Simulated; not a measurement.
# SiO2: tests of the settings, part 3 of 3

The task, for SiO2: test the k-point mesh, then sweep the k-point mesh shifted by half a step.

DFT PBE, scalar-relativistic, plane waves, PAW. Earlier steps stand in the parts before.

### Step 13. K-point mesh shifted by half a step set to 4×4×4

The input, input.yaml:

```yaml
crystal:
  lattice:
    - [4.2573816869, -2.4585013378, 0.0]
    - [4.2573816869, 2.4585013378, 0.0]
    - [0.0, 0.0, 5.407]
  atoms:
    - { symbol: Si, position: [0.4701, 0.0, 0.1667] }
    - { symbol: Si, position: [0.52995, 0.47005, 0.5] }
    - { symbol: Si, position: [0.0, 0.5299, 0.8333] }
    - { symbol: O, position: [0.2671, 0.5861, 0.7147] }
    - { symbol: O, position: [0.8536, 0.4137, 0.6193] }
    - { symbol: O, position: [0.5863, 0.1464, 0.3807] }
    - { symbol: O, position: [0.146, 0.2679, 0.0493] }
    - { symbol: O, position: [0.4139, 0.7329, 0.2853] }
    - { symbol: O, position: [0.7321, 0.854, 0.9507] }
basis:
  ecutwfc: 420
kpoints:
  mp_grid: { grid: [4, 4, 4], shift: [0.5, 0.5, 0.5] }
hamiltonian:
  xc: pbe
scf:
  occupations: { method: gaussian, width: 0.02 }
output:
  forces: true
  stress: true
  eigenvalues: true
```

The run is started by

```sh
$ dft run input.yaml --threads 2 --pin off --max-ram 5120MiB --backend cpu --events-out ev --progress --plain --runs-dir out
```

What it wrote:

```text
Warning: RAYON_NUM_THREADS=2 ignored (pool sized by the plan → 2); use --threads N
Engine: dft, x86_64-unknown-linux-gnu
Pseudopotentials: kind: paw
Pseudopotential: Si, paw, valence charge 4, recommended cutoff 420 eV (normal), Si.paw
Pseudopotential: O, paw, valence charge 6, recommended cutoff 420 eV (normal), O.paw
Functional definition: PBE
  parameter kappa = 0.804
  parameter beta = 0.06672455060314922
  exchange = pbe_x(kappa = kappa, mu = beta*pi^2/3)
  correlation = pbe_c(beta = beta)
Crystal: 9 atoms, lattice volume = 113.188 Å³
Basis set: ecut = 420 eV, 2209 PW (Γ), exchange–correlation on 72×72×80 points (8 copies of the dense FFT grid, shifted against one another)
Bands: 33, of which v1, the nominal top of the filled ones, is band 24 counted from 1 (23 counted from 0)
Symmetry: 2 space group operations
Space group: C2 (ITA 5), of the structure as read, at distance tolerance 4.8e-5 Å
k-points: 20 of 64 (time reversal used)
Non-local potential: Si, projectors of the file, l = 0: 2, l = 1: 2, l = 2: 2
Non-local potential: O, projectors of the file, l = 0: 2, l = 1: 2, l = 2: 1
PAW form: soft (Blöchl's): semilocal exchange-correlation on the pseudo side does not see the compensation charge
PAW one-centre angular grid: Si, 110 points (default); XC on 64 Gauss nodes
PAW one-centre angular grid: O, 110 points (default); XC on 64 Gauss nodes
Initial density: superposition of atomic densities (neutral atoms: chi_scale 0, normalization atom), corrected by the library's trained network
Initial wavefunctions: pseudopotential atomic-orbital guess
Functional: x = pbe(κ = 0.804, μ = 0.2195149727645171), c = pbe(β = 0.06672455060314922)
SCF iter   1: F=—  HF=-5322.118356 eV  |F-HF|=—  |Δ(HF+E_count)|=         —  Δρ=1.26e-3  dr2=8.78e-4  ethr=1.77e-3  ⟨swp⟩=7.0  Hψ=3512  notcnv=0  defer=3
preconditioner: auto → Resta (q_TF=auto, 2.365 Å⁻¹)  ε∞=3.0  [insulator: Δε(μ)=6.416 eV  Ē_g=17.029 eV  σ=0.020 eV  W_gap=1.00  n_scr=22 (ndim 8)  ℏωp=24.2 eV  f_vac=0.113  D(μ)=0.00/eV (n_scr^D=0)  ε∞_Penn≈3.0]
SCF iter   2: F=—  HF=-5322.121393 eV  |F-HF|=—  |Δ(HF+E_count)|=   3.04e-3  Δρ=5.70e-4  dr2=1.27e-4  ethr=1.83e-6  ⟨swp⟩=3.2  Hψ=1687  notcnv=0  defer=47
SCF iter   3: F=—  HF=-5322.121901 eV  |F-HF|=—  |Δ(HF+E_count)|=   5.07e-4  Δρ=1.65e-4  dr2=1.44e-5  ethr=2.65e-7  ⟨swp⟩=2.0  Hψ=927  notcnv=0  defer=27
automatic band count: iteration 3 solves 32 bands in place of 33: the levels show a gap, and the empty bands left out lie too high to hold charge; the band table lists the bands solved (type scf.n_extra_bands for more)
SCF iter   4: F=—  HF=-5322.121927 eV  |F-HF|=—  |Δ(HF+E_count)|=   2.68e-5  Δρ=3.23e-5  dr2=1.06e-6  ethr=3.00e-8  ⟨swp⟩=2.0  Hψ=1063  notcnv=0  defer=27
SCF iter   5: F=—  HF=-5322.121929 eV  |F-HF|=—  |Δ(HF+E_count)|=   1.88e-6  Δρ=2.06e-5  dr2=3.38e-7  ethr=2.21e-9  ⟨swp⟩=2.0  Hψ=1045  notcnv=0  defer=27
SCF iter   6: F=-5322.121929 eV  HF=-5322.121929 eV  |F-HF|=1.72e-8  |Δ(HF+E_count)|=   4.26e-8  Δρ=4.04e-6  dr2=1.63e-8  ethr=2.08e-10  ⟨swp⟩=8.2  Hψ=3052  notcnv=0
SCF 1 converged in 6 iterations: F = -5322.121929 eV  dr2 = 1.63e-8
SCF converged after 6 iterations
Free energy (F): -5322.121929 eV
Harris-Foulkes:  -5322.121929 eV  (|F-HF|=1.72e-8)
Internal energy: -5322.121929 eV  (E = F + TS)
E sigma→0 (E₀):  -5322.121929 eV
Fermi energy:    5.705217 eV
--- Per-component energies (eV) ---
  E_band       = -205.533128
  E_kinetic    = 1210.988190
  E_local      = -2957.770617  (includes V_loc(G=0)·N_el)
  E_nonlocal   = 361.523304
  E_hartree    = 1061.337584
  E_xc         = -613.753806
  E_vxc        = -712.526220  (∫ρ·V_xc dr)
  E_paw        = -2494.342813  (= ΣΔE_a)
  E_vpaw       = -230.440383  (= ΣTr[D̂ρ^β])
  E_aug_tail   = 0.015661  (compensation charges beyond the density's cutoff)
  E_ewald      = -1890.119432
  E_smearing   = -0.000000  (= −TS)
  E_closure    = -0.000000  (closes the sum)
  Σ components = -5322.121929   (vs F -5322.121929, Δ=0.00e0)
--- Forces (eV/Å), atoms counted from 1 ---
  atom   1  Si     0.11161492    -0.08418672    -0.14004552
  atom   2  Si     0.00000000     0.07640821    -0.00000000
  atom   3  Si    -0.11161492    -0.08418672     0.14004552
  atom   4  O      0.40549148     0.07170967     0.04546958
  atom   5  O     -0.04039546    -0.34566018    -0.19117832
  atom   6  O      0.04039546    -0.34566018     0.19117832
  atom   7  O     -0.25297226     0.31993445    -0.00345656
  atom   8  O     -0.40549148     0.07170967    -0.04546958
  atom   9  O      0.25297226     0.31993445     0.00345656
  max |Σ_I F_I| component: 2.66e-6 eV/Å
--- Stress (GPa, compression-positive) ---
        7.345250       0.000000       0.226533
        0.000000       6.920403      -0.000000
        0.226551      -0.000000       6.720682
  P = ⅓ Tr σ = 6.9954 GPa (69.954 kbar)
--- Band table (eV; the first three rows and the last of 20) ---
  k-point 0: bands = ["-16.8132", "-15.6410", "-15.1492", "-14.7356", "-14.6917", "-14.6758", "-6.0659", "-5.1687", "-3.0243", "-2.8677", "-2.7273", "-2.4971", "-0.5236", "-0.2917", "-0.1166", "0.2180", "0.7811", "1.0550", "1.0722", "1.3008", "1.6238", "1.8045", "2.1712", "2.4085", "8.9150", "11.7444", "11.9170", "12.2112", "12.5162", "13.6201", "13.8355", "14.6079"]
  k-point 1: bands = ["-16.5825", "-16.1623", "-14.8427", "-14.7287", "-14.7023", "-14.6646", "-6.5951", "-4.1965", "-3.4575", "-2.9677", "-2.8991", "-2.1793", "-0.4431", "-0.1059", "-0.0753", "0.3262", "0.5256", "0.8540", "0.9666", "1.0722", "1.4081", "2.0911", "2.2972", "2.4704", "9.9115", "11.2878", "11.7196", "11.9988", "12.7629", "13.0635", "13.9617", "14.0807"]
  k-point 2: bands = ["-16.5822", "-16.1630", "-14.8354", "-14.7273", "-14.7145", "-14.6606", "-6.5948", "-4.1958", "-3.4565", "-2.9662", "-2.8998", "-2.1850", "-0.4516", "-0.1080", "-0.0784", "0.3519", "0.5514", "0.8499", "0.9060", "1.0990", "1.4069", "2.0904", "2.3575", "2.4149", "9.9272", "11.2522", "11.7491", "11.9309", "12.8186", "13.0690", "13.9977", "14.1084"]
  k-point 19: bands = ["-16.2996", "-15.8326", "-15.5154", "-14.7980", "-14.7463", "-14.7120", "-5.4841", "-4.8089", "-3.9740", "-2.7235", "-2.4504", "-2.3906", "-0.7138", "-0.3988", "-0.1556", "0.4856", "0.5793", "0.6840", "1.3829", "1.4199", "1.6268", "1.8646", "1.9192", "2.1829", "11.4699", "12.0198", "12.2844", "12.5919", "12.7227", "12.9853", "13.4601", "13.7288"]
```

Wall time 6.9 s (2 threads of Intel Xeon at 2.50GHz (Skylake/Cascade Lake), shared host); peak memory 0.37 GiB.

Read-out: -591.3469 eV/atom at zero smearing, pressure 7.00 GPa, largest force 0.414 eV/Å and a gap of 6.42 eV on the mesh.

### Step 14. Summary: the k-point mesh shifted by half a step

ΔE: energy per atom at zero smearing, less that of the base run (6×6×4 mesh through Γ, Gaussian smearing of 0.02 eV). Pressure is positive in compression.

```
shifted mesh  ΔE (meV/atom)  pressure (GPa)  largest change of a force component (eV/Å)  gap on the mesh (eV)  irreducible points  SCF cycles  CPU time
       2×2×2          -0.09            7.00                                       0.007                 7.336                   3           6     3.2 s
       4×4×2          -0.04            7.00                                       0.000                 6.837                  10           6     6.5 s
       4×4×4          -0.01            7.00                                       0.000                 6.420                  20           6      13 s
```

Times: CPU seconds on a shared machine, a rough guide.

### Step 15. What came out

What follows sums up all 3 parts.

```
                                                 quantity                    value
     k-point mesh: within 10 and 1 meV/atom of 8×8×6 from             2×2×1; 2×2×2
largest energy shift, k-point mesh shifted by half a step  -0.09 meV/atom at 2×2×2
```

In words: In the sweep of the k-point mesh, 2×2×2 already comes within 1 meV/atom of the reference, and so do all later runs, at about 0.057 of the reference's time. That is measured against the best run here, which may itself be short of the limit. The error changes sign along the series, since a k mesh isn't variational. Forces stay within 0.01 eV/Å of the reference from 2×2×2 on. The densest shifted mesh lands 0.01 meV/atom from the base run. The listed cell is far from this method's equilibrium (7.0 GPa, forces up to 0.41 eV/Å), so its values are not those of the relaxed crystal.
